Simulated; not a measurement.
**CH3GeNS: a spread of methods and bases**

Aim: run CH3GeNS under a spread of inputs, and see what each costs and gives.

Method: the settings change from run to run; program: unnamed code, Gaussian basis.

## 1. The relaxed structure

The geometry comes from an earlier relaxation with PBE0-D4 in a triple-zeta def2 set; it is a stationary point, not always the lowest conformer.

SMILES `N#[C][GeH2][SH]`, 7 atoms, charge 0, spin multiplicity 1.

Atoms are counted from 1 here; the program's logs count them from 0.

Bond lengths: N1–C2 1.152 Å, C2–Ge3 1.929 Å, Ge3–S4 2.205 Å, Ge3–H5 1.529 Å, Ge3–H6 1.527 Å, S4–H7 1.344 Å. Angles: N1–C2–Ge3 178.9°, C2–Ge3–S4 109.3°, C2–Ge3–H5 106.2°, C2–Ge3–H6 107.6°, S4–Ge3–H5 112.5°, S4–Ge3–H6 107.3°, H5–Ge3–H6 113.7°, Ge3–S4–H7 94.1°.

## 2. B3LYP5/6-31G

This run has a grid of angular degree 47, high accuracy.

The input, in.yaml:

```yaml
crystal:
  periodic: [false, false, false]
  atoms:
    - {symbol: N, position_ang: [1.848243, -1.781885, 0.779716]}
    - {symbol: C, position_ang: [1.091669, -0.927186, 0.626826]}
    - {symbol: Ge, position_ang: [-0.165719, 0.506059, 0.336312]}
    - {symbol: S, position_ang: [-1.674479, -0.135767, -1.138605]}
    - {symbol: H, position_ang: [0.655614, 1.702119, -0.147574]}
    - {symbol: H, position_ang: [-0.895171, 0.755351, 1.654180]}
    - {symbol: H, position_ang: [-0.798959, -0.186689, -2.156555]}
basis:
  gaussian: {orbitals: 6-31G, final_grid: {core_spheres: 20, valence_spheres: 16, degree: 47}}
hamiltonian: {xc: {name: B3LYP5}}
accuracy: high
```

Launch:

```
> dft run in.yaml --threads 2 --pin off --events-out ev --progress --plain --max-ram 4352MiB
```

The program printed:

```text
Functional definition: B3LYP5
  name "B3LYP5"
  cite "Stephens, Devlin, Chabalowski & Frisch, J. Phys. Chem. 98, 11623 (1994) doi:10.1021/j100096a001"
  cite "Becke, Phys. Rev. A 38, 3098 (1988) doi:10.1103/PhysRevA.38.3098"
  cite "Lee, Yang & Parr, Phys. Rev. B 37, 785 (1988) doi:10.1103/PhysRevB.37.785"
  cite "Vosko, Wilk & Nusair, Can. J. Phys. 58, 1200 (1980) doi:10.1139/p80-159"
  parameter a0 = 0.2
  parameter ax = 0.72
  parameter ac = 0.81
  exchange = (1 - a0 - ax)*slater_x + ax*b88_x + a0*exact_x
  correlation = (1 - ac)*vwn5_c + ac*lyp_c
1430 factors; integrals over basis functions are off by at most 4.7e-9 eV
mean field evaluation 1: about -69908.6240 eV, gradient 4.0e1 eV
mean field evaluation 2: about -69899.8133 eV, gradient 7.2e1 eV
mean field evaluation 4: about -69912.3515 eV, gradient 2.6e0 eV
mean field evaluation 8: about -69912.4821 eV, gradient 2.1e-1 eV
mean field evaluation 16: about -69912.4822 eV, gradient 2.4e-5 eV
mean field -69912.48219875 eV, -2569.2363324216 hartree, gradient 7.2e-8 eV, S^2 0.000000; 0 other end points of the search recorded, 0 dependent functions left out
reference -69912.48223747 eV, -2569.2363338445 hartree; 32, 32 occupied and 34, 34 virtual orbitals, 1430 factors
Total energy: -69912.48223747 eV, -2569.2363338445 hartree
```

Run time: 1.6 s. Hardware: 2 threads of Intel Xeon 6975P-C, shared host.

## 3. B2PLYP/cc-pVTZ-DK

in.yaml: that of step 2 with these lines changed.

```diff
@@ -11,4 +11,4 @@
 basis:
-  gaussian: {orbitals: 6-31G, final_grid: {core_spheres: 20, valence_spheres: 16, degree: 47}}
-hamiltonian: {xc: {name: B3LYP5}}
-accuracy: high
+  gaussian: {orbitals: cc-pVTZ-DK}
+hamiltonian: {xc: {name: B2PLYP}}
+output: {forces: true}
```

The command is unchanged.

The program printed, shortened:

```text
Functional definition: B2PLYP
  name "B2PLYP"
  cite "Grimme, J. Chem. Phys. 124, 034108 (2006) doi:10.1063/1.2148954"
  cite "Becke, Phys. Rev. A 38, 3098 (1988) doi:10.1103/PhysRevA.38.3098"
  cite "Lee, Yang & Parr, Phys. Rev. B 37, 785 (1988) doi:10.1103/PhysRevB.37.785"
[...]
1068 factors; integrals over basis functions are off by at most 7.9e-4 eV
[...]
mean field -70532.29029286 eV, -2592.0138597592 hartree, gradient 2.0e-6 eV, S^2 0.000000; 0 other end points of the search recorded, 0 dependent functions left out
16 core orbitals not correlated: weight in the atoms' cores, before any rotation towards them, 1.000 or more for the frozen orbitals, at most 0.000 for the correlated occupied ones
reference -70532.29044621 eV, -2592.0138653945 hartree; 16, 16 occupied and 147, 147 virtual orbitals, 1068 factors
second order -24.19316034 eV of doubles, -0.00000000 eV of singles
[...]
Total energy: -70538.82259950 eV, -2592.2539176004 hartree
Relativity: scalar
Atom 0 at     1.848243    -1.781885     0.779716 Å, force     0.700857    -0.790802     0.144333 eV/Å
Atom 1 at     1.091669    -0.927186     0.626826 Å, force    -0.724954     0.836513    -0.139139 eV/Å
Atom 2 at    -0.165719     0.506059     0.336312 Å, force     0.125998     0.210397     0.202016 eV/Å
Atom 3 at    -1.674479    -0.135767    -1.138605 Å, force    -0.063987    -0.017759    -0.094227 eV/Å
Atom 4 at     0.655614     1.702119    -0.147574 Å, force    -0.142405    -0.198275     0.089871 eV/Å
Atom 5 at    -0.895171     0.755351     1.654180 Å, force     0.125625    -0.038665    -0.223584 eV/Å
Atom 6 at    -0.798959    -0.186689    -2.156555 Å, force    -0.021133    -0.001408     0.020730 eV/Å
Dipole moment:    -0.311564     0.604202    -0.143006 e Å
```

It took 8 s on 2 threads of Intel Xeon 6975P-C, shared host; peak memory 0.58 GiB.

Largest force 1.116 eV/Å, dipole 3.34 D.

## 4. B2PLYP/def2-SVPD

Set apart from the defaults: multiplicity 3, a grid of angular degree 47.

in.yaml: that of step 3 with these lines changed.

```diff
@@ -11,3 +11,4 @@
 basis:
-  gaussian: {orbitals: cc-pVTZ-DK}
+  gaussian: {orbitals: def2-SVPD, final_grid: {core_spheres: 20, valence_spheres: 16, degree: 47}}
+magnetization: {spin_polarized: true, initial_magnetization: 2}
 hamiltonian: {xc: {name: B2PLYP}}
```

Same command.

The program printed, shortened:

```text
Functional definition: B2PLYP
  name "B2PLYP"
  cite "Grimme, J. Chem. Phys. 124, 034108 (2006) doi:10.1063/1.2148954"
  cite "Becke, Phys. Rev. A 38, 3098 (1988) doi:10.1103/PhysRevA.38.3098"
  cite "Lee, Yang & Parr, Phys. Rev. B 37, 785 (1988) doi:10.1103/PhysRevB.37.785"
[...]
1253 factors; integrals over basis functions are off by at most 1.4e-3 eV
[...]
mean field -69889.51244301 eV, -2568.3922094675 hartree, gradient 1.3e-6 eV, S^2 2.013321; 6 other end points of the search recorded, 0 dependent functions left out
16 core orbitals not correlated: weight in the atoms' cores, before any rotation towards them, 1.000 or more for the frozen orbitals, at most 0.000 for the correlated occupied ones
reference -69889.51262669 eV, -2568.3922162178 hartree; 17, 15 occupied and 96, 98 virtual orbitals, 1253 factors
second order -22.24650445 eV of doubles, -0.00000000 eV of singles
[...]
Total energy: -69895.51918289 eV, -2568.6129530868 hartree
Atom 0 at     1.848243    -1.781885     0.779716 Å, force     1.695708    -2.340364     0.109735 eV/Å
Atom 1 at     1.091669    -0.927186     0.626826 Å, force    -1.606274     2.653612     0.145504 eV/Å
Atom 2 at    -0.165719     0.506059     0.336312 Å, force     4.048674     1.178166     3.529496 eV/Å
Atom 3 at    -1.674479    -0.135767    -1.138605 Å, force    -4.455701    -1.731588    -3.953752 eV/Å
Atom 4 at     0.655614     1.702119    -0.147574 Å, force     0.191978     0.250359     0.185262 eV/Å
Atom 5 at    -0.895171     0.755351     1.654180 Å, force     0.020408     0.038840     0.030292 eV/Å
Atom 6 at    -0.798959    -0.186689    -2.156555 Å, force     0.105209    -0.049025    -0.046538 eV/Å
Dipole moment:    -0.840335     0.538328    -0.578088 e Å
```

Wall time 43 s (2 threads of Intel Xeon 6975P-C, shared host); peak memory 0.86 GiB.

Largest force 6.204 eV/Å, dipole 5.54 D, ⟨S²⟩ 2.013.

## 5. B2PLYP/def2-TZVP

This run has finite nuclei, relativity set to scalar.

in.yaml: that of step 4 with these lines changed.

```diff
@@ -11,5 +11,3 @@
 basis:
-  gaussian: {orbitals: def2-SVPD, final_grid: {core_spheres: 20, valence_spheres: 16, degree: 47}}
-magnetization: {spin_polarized: true, initial_magnetization: 2}
-hamiltonian: {xc: {name: B2PLYP}}
-output: {forces: true}
+  gaussian: {orbitals: def2-TZVP, nuclear_model: gaussian}
+hamiltonian: {xc: {name: B2PLYP}, pseudopotentials: {relativity: scalar}}
```

Launched as before.

The program printed, shortened:

```text
Functional definition: B2PLYP
  name "B2PLYP"
  cite "Grimme, J. Chem. Phys. 124, 034108 (2006) doi:10.1063/1.2148954"
  cite "Becke, Phys. Rev. A 38, 3098 (1988) doi:10.1103/PhysRevA.38.3098"
  cite "Lee, Yang & Parr, Phys. Rev. B 37, 785 (1988) doi:10.1103/PhysRevB.37.785"
[...]
1093 factors; integrals over basis functions are off by at most 1.0e-3 eV
[...]
mean field -70402.81050454 eV, -2587.2555653028 hartree, gradient 3.1e-6 eV, S^2 0.000000; 0 other end points of the search recorded, 0 dependent functions left out
16 core orbitals not correlated: weight in the atoms' cores, before any rotation towards them, 1.000 or more for the frozen orbitals, at most 0.000 for the correlated occupied ones
reference -70402.81066511 eV, -2587.2555712039 hartree; 16, 16 occupied and 133, 133 virtual orbitals, 1093 factors
second order -25.61137817 eV of doubles, -0.00000000 eV of singles
Total energy: -70409.72573722 eV, -2587.5096954166 hartree
Relativity: scalar
```

Wall time 2.9 s (2 threads of Intel Xeon 6975P-C, shared host).

## 6. B2GP-PLYP/def2-mTZVP

Set apart from the defaults: atoms shaken by 0.15 Å, a grid of angular degree 47.

The input, in.yaml:

```yaml
crystal:
  periodic: [false, false, false]
  atoms:
    - {symbol: N, position_ang: [2.001217, -1.889970, 0.777658]}
    - {symbol: C, position_ang: [1.050771, -0.857117, 0.520664]}
    - {symbol: Ge, position_ang: [-0.218375, 0.330618, 0.246239]}
    - {symbol: S, position_ang: [-1.892409, -0.305716, -1.130153]}
    - {symbol: H, position_ang: [0.535513, 1.901908, -0.177196]}
    - {symbol: H, position_ang: [-0.737958, 0.520834, 1.576755]}
    - {symbol: H, position_ang: [-0.895256, -0.223157, -2.001430]}
basis:
  gaussian: {orbitals: def2-mTZVP, final_grid: {core_spheres: 20, valence_spheres: 16, degree: 47}}
hamiltonian: {xc: {name: B2GP-PLYP}}
output: {forces: true}
```

Launched as before.

The program printed, shortened:

```text
Functional definition: B2GP-PLYP
  name "B2GP-PLYP"
  cite "Karton, Tarnopolsky, Lamère, Schatz & Martin, J. Phys. Chem. A 112, 12868 (2008) doi:10.1021/jp801805p"
  cite "Becke, Phys. Rev. A 38, 3098 (1988) doi:10.1103/PhysRevA.38.3098"
  cite "Lee, Yang & Parr, Phys. Rev. B 37, 785 (1988) doi:10.1103/PhysRevB.37.785"
[...]
971 factors; integrals over basis functions are off by at most 9.9e-4 eV
[...]
mean field -69896.20570945 eV, -2568.6381824725 hartree, gradient 6.7e-6 eV, S^2 0.000000; 0 other end points of the search recorded, 0 dependent functions left out; unrestricted orbitals would lower it
16 core orbitals not correlated: weight in the atoms' cores, before any rotation towards them, 1.000 or more for the frozen orbitals, at most 0.000 for the correlated occupied ones
reference -69896.20583069 eV, -2568.6381869278 hartree; 16, 16 occupied and 73, 73 virtual orbitals, 971 factors
second order -23.14055311 eV of doubles, -0.00000000 eV of singles
[...]
Total energy: -69904.53642981 eV, -2568.9443307989 hartree
Atom 0 at     2.001217    -1.889970     0.777658 Å, force    -8.108178     8.888804    -2.199557 eV/Å
Atom 1 at     1.050771    -0.857117     0.520664 Å, force    11.289026   -11.997211     2.367101 eV/Å
Atom 2 at    -0.218375     0.330618     0.246239 Å, force    -1.909806     5.102419    -1.940922 eV/Å
Atom 3 at    -1.892409    -0.305716    -1.130153 Å, force     0.765573     0.258547     0.832341 eV/Å
Atom 4 at     0.535513     1.901908    -0.177196 Å, force    -1.102231    -2.433450     0.315112 eV/Å
Atom 5 at    -0.737958     0.520834     1.576755 Å, force    -0.974185     0.359956     1.741433 eV/Å
Atom 6 at    -0.895256    -0.223157    -2.001430 Å, force     0.039801    -0.179065    -1.115509 eV/Å
Dipole moment:    -0.245198     0.382687    -0.168975 e Å
```

It took 5.5 s on 2 threads of Intel Xeon 6975P-C, shared host.

Largest force 16.643 eV/Å, dipole 2.33 D.

[end of part 1 of 2]
